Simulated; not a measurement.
# CH₅BOSi: single points with varied inputs, part 2 of 2

Gaussian basis; the settings change from run to run.

### Step 7. r2SCAN/aug-pcseg-2

Options: multiplicity 3, atoms shaken by 0.15 Å, the search for lower states set to off.

File in.yaml:

```yaml
crystal:
  periodic: [false, false, false]
  atoms:
    - {symbol: C, position_ang: [-0.628021, 0.971734, -1.183472]}
    - {symbol: B, position_ang: [0.011419, -0.106372, 0.004185]}
    - {symbol: O, position_ang: [1.285176, -0.773133, 0.330095]}
    - {symbol: Si, position_ang: [0.386744, -0.955528, 1.637034]}
    - {symbol: H, position_ang: [0.415500, 1.489384, -1.999660]}
    - {symbol: H, position_ang: [-1.213696, 2.004873, -0.844657]}
    - {symbol: H, position_ang: [-1.010297, 0.123532, -1.913656]}
    - {symbol: H, position_ang: [0.287335, -2.447746, 1.693976]}
    - {symbol: H, position_ang: [0.684008, -0.337589, 2.859717]}
basis:
  gaussian: {orbitals: aug-pcseg-2}
magnetization: {spin_polarized: true, initial_magnetization: 2}
hamiltonian: {xc: {name: r2SCAN}}
scf: {lower_state_search: off}
```

Launch:

```
dft run in.yaml --threads 2 --pin off --events-out ev --progress --plain --max-ram 4352MiB
```

The log of the run:

```text
Functional definition: r2SCAN
  name "r2SCAN"
  cite "Furness, Kaplan, Ning, Perdew & Sun, J. Phys. Chem. Lett. 11, 8208 (2020) doi:10.1021/acs.jpclett.0c02405"
  cite "Furness, Kaplan, Ning, Perdew & Sun, J. Phys. Chem. Lett. 11, 9248 (2020) doi:10.1021/acs.jpclett.0c03077"
  parent r2scan
  parameter k0 = 0.174
  parameter k1 = 0.065
  parameter a1 = 4.9479
  exchange = r2scan_x(k0 = k0, k1 = k1, a1 = a1)
  correlation = r2scan_c
these checks for a lower state are left out or cut short: stability, starts, cluster_reference, orbital_swaps, neighbouring_geometries, increment
1234 factors; their error is unknown
mean field evaluation 1: about -11703.3210 eV, gradient 4.9e1 eV
mean field evaluation 2: about -11646.7898 eV, gradient 1.1e2 eV
mean field evaluation 4: about -11712.6706 eV, gradient 1.4e1 eV
mean field evaluation 8: about -11713.6447 eV, gradient 1.9e-1 eV
mean field evaluation 16: about -11713.6032 eV, gradient 2.0e-3 eV
mean field -11713.60317055 eV, -430.4669767524 hartree, gradient 1.9e-6 eV, S^2 2.011429; 0 other end points of the search recorded, 0 dependent functions left out
reference -11713.60320776 eV, -430.4669781197 hartree; 20, 18 occupied and 283, 285 virtual orbitals, 1234 factors
Total energy: -11713.60320776 eV, -430.4669781197 hartree
Checks for a lower state left out: stability, starts, cluster_reference, orbital_swaps, neighbouring_geometries, increment
```

Wall time 10 s (2 threads of Arm Neoverse V2, shared host); peak memory 0.47 GiB.

⟨S²⟩ 2.011.

### Step 8. BLYP/aug-cc-pVTZ

Set apart from the defaults: charge +1, multiplicity 2, restricted open-shell orbitals, D3(BJ) with three-body dispersion.

File in.yaml:

```yaml
crystal:
  periodic: [false, false, false]
  atoms:
    - {symbol: C, position_ang: [-0.539515, 0.926499, -1.228037]}
    - {symbol: B, position_ang: [0.066060, 0.055942, -0.103596]}
    - {symbol: O, position_ang: [1.315404, -0.351968, 0.185032]}
    - {symbol: Si, position_ang: [0.309213, -1.041582, 1.438641]}
    - {symbol: H, position_ang: [0.220026, 1.280788, -1.929275]}
    - {symbol: H, position_ang: [-1.058781, 1.788947, -0.799712]}
    - {symbol: H, position_ang: [-1.295254, 0.358581, -1.778813]}
    - {symbol: H, position_ang: [0.370462, -2.523779, 1.420010]}
    - {symbol: H, position_ang: [0.700985, -0.539526, 2.778550]}
basis:
  gaussian: {orbitals: aug-cc-pVTZ}
total_charge: 1
magnetization: {spin_polarized: false, initial_magnetization: 1}
hamiltonian: {xc: {name: BLYP}, dispersion: d3bjatm}
```

The command is unchanged.

The log of the run:

```text
Functional definition: BLYP
  name "BLYP"
  cite "Becke, Phys. Rev. A 38, 3098 (1988) doi:10.1103/PhysRevA.38.3098"
  cite "Lee, Yang & Parr, Phys. Rev. B 37, 785 (1988) doi:10.1103/PhysRevB.37.785"
  parameter beta = 0.0042
  parameter a = 0.04918
  parameter b = 0.132
  parameter c = 0.2533
  parameter d = 0.349
  exchange = b88_x(beta = beta)
  correlation = lyp_c(a = a, b = b, c = c, d = d)
1305 factors; their error is unknown
mean field evaluation 1: about -11676.4499 eV, gradient 1.2e2 eV
mean field evaluation 2: about -11316.4798 eV, gradient 3.0e2 eV
mean field evaluation 4: about -11698.5237 eV, gradient 7.7e1 eV
mean field evaluation 8: about -11711.8543 eV, gradient 4.8e-1 eV
mean field evaluation 16: about -11711.8291 eV, gradient 3.8e-4 eV
mean field evaluation 32: about -11652.1919 eV, gradient 6.0e1 eV
mean field -11711.82914048 eV, -430.4017823499 hartree, gradient 8.0e-5 eV, S^2 0.750000; 0 other end points of the search recorded, 0 dependent functions left out
reference -11711.82950956 eV, -430.4017959133 hartree; 19, 18 occupied and 284, 285 virtual orbitals, 1305 factors
Total energy: -11712.15177798 eV, -430.4136390590 hartree
```

It took 11 s on 2 threads of Arm Neoverse V2, shared host; peak memory 0.76 GiB.

### Step 9. B3LYP5/pcseg-2

This run has coordinates scaled by 1.25.

File in.yaml:

```yaml
crystal:
  periodic: [false, false, false]
  atoms:
    - {symbol: C, position_ang: [-0.674394, 1.158123, -1.535046]}
    - {symbol: B, position_ang: [0.082575, 0.069927, -0.129495]}
    - {symbol: O, position_ang: [1.644254, -0.439961, 0.231290]}
    - {symbol: Si, position_ang: [0.386517, -1.301977, 1.798302]}
    - {symbol: H, position_ang: [0.275033, 1.600985, -2.411594]}
    - {symbol: H, position_ang: [-1.323476, 2.236184, -0.999640]}
    - {symbol: H, position_ang: [-1.619068, 0.448226, -2.223517]}
    - {symbol: H, position_ang: [0.463078, -3.154724, 1.775012]}
    - {symbol: H, position_ang: [0.876231, -0.674407, 3.473188]}
basis:
  gaussian: {orbitals: pcseg-2}
hamiltonian: {xc: {name: B3LYP5}}
```

Same command.

The log of the run:

```text
Functional definition: B3LYP5
  name "B3LYP5"
  cite "Stephens, Devlin, Chabalowski & Frisch, J. Phys. Chem. 98, 11623 (1994) doi:10.1021/j100096a001"
  cite "Becke, Phys. Rev. A 38, 3098 (1988) doi:10.1103/PhysRevA.38.3098"
  cite "Lee, Yang & Parr, Phys. Rev. B 37, 785 (1988) doi:10.1103/PhysRevB.37.785"
  cite "Vosko, Wilk & Nusair, Can. J. Phys. 58, 1200 (1980) doi:10.1139/p80-159"
  parameter a0 = 0.2
  parameter ax = 0.72
  parameter ac = 0.81
  exchange = (1 - a0 - ax)*slater_x + ax*b88_x + a0*exact_x
  correlation = (1 - ac)*vwn5_c + ac*lyp_c
1035 factors; their error is unknown
mean field evaluation 1: about -11699.2524 eV, gradient 7.4e1 eV
mean field evaluation 2: about -11537.0041 eV, gradient 2.0e2 eV
mean field evaluation 4: about -11709.3055 eV, gradient 2.8e1 eV
mean field evaluation 8: about -11711.0975 eV, gradient 9.7e-1 eV
mean field evaluation 16: about -11711.1037 eV, gradient 2.9e-4 eV
mean field -11711.10373449 eV, -430.3751241713 hartree, gradient 6.4e-5 eV, S^2 0.000000; 0 other end points of the search recorded, 0 dependent functions left out
reference -11711.10406646 eV, -430.3751363709 hartree; 19, 19 occupied and 175, 175 virtual orbitals, 1035 factors
Total energy: -11711.10406646 eV, -430.3751363709 hartree
```

Wall time 2.2 s (2 threads of Arm Neoverse V2, shared host).

### Step 10. SPW92/def2-TZVP

Options: high accuracy.

File in.yaml:

```yaml
crystal:
  periodic: [false, false, false]
  atoms:
    - {symbol: C, position_ang: [-0.539515, 0.926499, -1.228037]}
    - {symbol: B, position_ang: [0.066060, 0.055942, -0.103596]}
    - {symbol: O, position_ang: [1.315404, -0.351968, 0.185032]}
    - {symbol: Si, position_ang: [0.309213, -1.041582, 1.438641]}
    - {symbol: H, position_ang: [0.220026, 1.280788, -1.929275]}
    - {symbol: H, position_ang: [-1.058781, 1.788947, -0.799712]}
    - {symbol: H, position_ang: [-1.295254, 0.358581, -1.778813]}
    - {symbol: H, position_ang: [0.370462, -2.523779, 1.420010]}
    - {symbol: H, position_ang: [0.700985, -0.539526, 2.778550]}
basis:
  gaussian: {orbitals: def2-TZVP}
hamiltonian: {xc: {name: SPW92}}
accuracy: high
output: {forces: true}
```

Same command.

The log of the run:

```text
Functional definition: SPW92
  name "SPW92"
  cite "Dirac, Proc. Camb. Phil. Soc. 26, 376 (1930) doi:10.1017/S0305004100016108"
  cite "Slater, Phys. Rev. 81, 385 (1951) doi:10.1103/PhysRev.81.385"
  cite "Perdew & Wang, Phys. Rev. B 45, 13244 (1992) doi:10.1103/PhysRevB.45.13244"
  exchange = slater_x
  correlation = pw_c
2902 factors; integrals over basis functions are off by at most 3.9e-9 eV
mean field evaluation 1: about -11643.4618 eV, gradient 8.2e1 eV
mean field evaluation 2: about -11576.9109 eV, gradient 1.8e2 eV
mean field evaluation 4: about -11656.8194 eV, gradient 1.9e1 eV
mean field evaluation 8: about -11657.5214 eV, gradient 7.0e-1 eV
mean field evaluation 16: about -11657.5193 eV, gradient 4.3e-5 eV
mean field -11657.51933057 eV, -428.4059336482 hartree, gradient 1.4e-8 eV, S^2 0.000000; 0 other end points of the search recorded, 0 dependent functions left out
the calculation of the forces begins
reference -11657.51933454 eV, -428.4059337939 hartree; 19, 19 occupied and 141, 141 virtual orbitals, 2902 factors
Total energy: -11657.51933454 eV, -428.4059337939 hartree
Atom 0 at    -0.539515     0.926499    -1.228037 Å, force     0.300923    -0.344782     0.432092 eV/Å
Atom 1 at     0.066060     0.055942    -0.103596 Å, force    -0.059038     0.130854    -0.185357 eV/Å
Atom 2 at     1.315404    -0.351968     0.185032 Å, force     0.001091     0.077341    -0.107548 eV/Å
Atom 3 at     0.309213    -1.041582     1.438641 Å, force    -0.194892     0.061587    -0.042352 eV/Å
Atom 4 at     0.220026     1.280788    -1.929275 Å, force     0.217286     0.093109    -0.188557 eV/Å
Atom 5 at    -1.058781     1.788947    -0.799712 Å, force    -0.154181     0.217452     0.118310 eV/Å
Atom 6 at    -1.295254     0.358581    -1.778813 Å, force    -0.214088    -0.147263    -0.131131 eV/Å
Atom 7 at     0.370462    -2.523779     1.420010 Å, force     0.028343    -0.174054    -0.037116 eV/Å
Atom 8 at     0.700985    -0.539526     2.778550 Å, force     0.074556     0.085756     0.141658 eV/Å
Dipole moment:    -0.241082     0.062104    -0.031817 e Å
```

It took 7.5 s on 2 threads of Arm Neoverse V2, shared host; peak memory 0.56 GiB.

Largest force 0.629 eV/Å, dipole 1.21 D.

### Step 11. The runs in one table

| level | charge | multiplicity | geometry | functions | energy (eV) | time |
| --- | --- | --- | --- | --- | --- | --- |
| wPBEh/def2-SVP | 0 | 1 | relaxed | 85 | -11707.700 | 0.95 s |
| r2SCANh/x2c-TZVPPall | 0 | 1 | relaxed | 205 | -11737.489 | 16 s |
| wB97X/def2-TZVP | 0 | 3 | relaxed | 160 | -11716.790 | 28 s |
| rPW86-PBE/def2-TZVPP | 1 | 2 | shaken | 205 | -11728.990 | 37 s |
| B97/ANO-RCC-VTZP | 0 | 1 | relaxed, point charge | 194 | -11738.384 | 89 s |
| r2SCAN/aug-pcseg-2 | 0 | 3 | shaken | 303 | -11713.603 | 10 s |
| BLYP/aug-cc-pVTZ | 1 | 2 | relaxed | 303 | -11712.152 | 11 s |
| B3LYP5/pcseg-2 | 0 | 1 | scaled | 194 | -11711.104 | 2.2 s |
| SPW92/def2-TZVP | 0 | 1 | relaxed | 160 | -11657.519 | 7.5 s |

### Step 12. What came out

This closing draws on all 2 parts.

```
                                         quantity                   value
                                             runs                       9
                                         quickest  wPBEh/def2-SVP, 0.95 s
                                          slowest  B97/ANO-RCC-VTZP, 89 s
spread of total energies, same state and geometry                 80.0 eV
                  dipole, same state and geometry          1.21 to 1.24 D
```

In words: Run time spans a factor of 94, from wPBEh/def2-SVP to B97/ANO-RCC-VTZP. The jobs differ in tasks and options as well as level. Total energies at one charge and spin differ by 80 eV between levels, so only differences within one level mean anything. Some of these runs are scalar-relativistic and others not, which shifts the totals of all-electron atoms past neon by eV; core potentials, where a basis has them, take the core out of the total altogether. At the PBE0-D4/def2-TZVP geometry and in the same state, runs without warnings or point charges leave forces up to 0.67 eV/Å (wPBEh/def2-SVP).
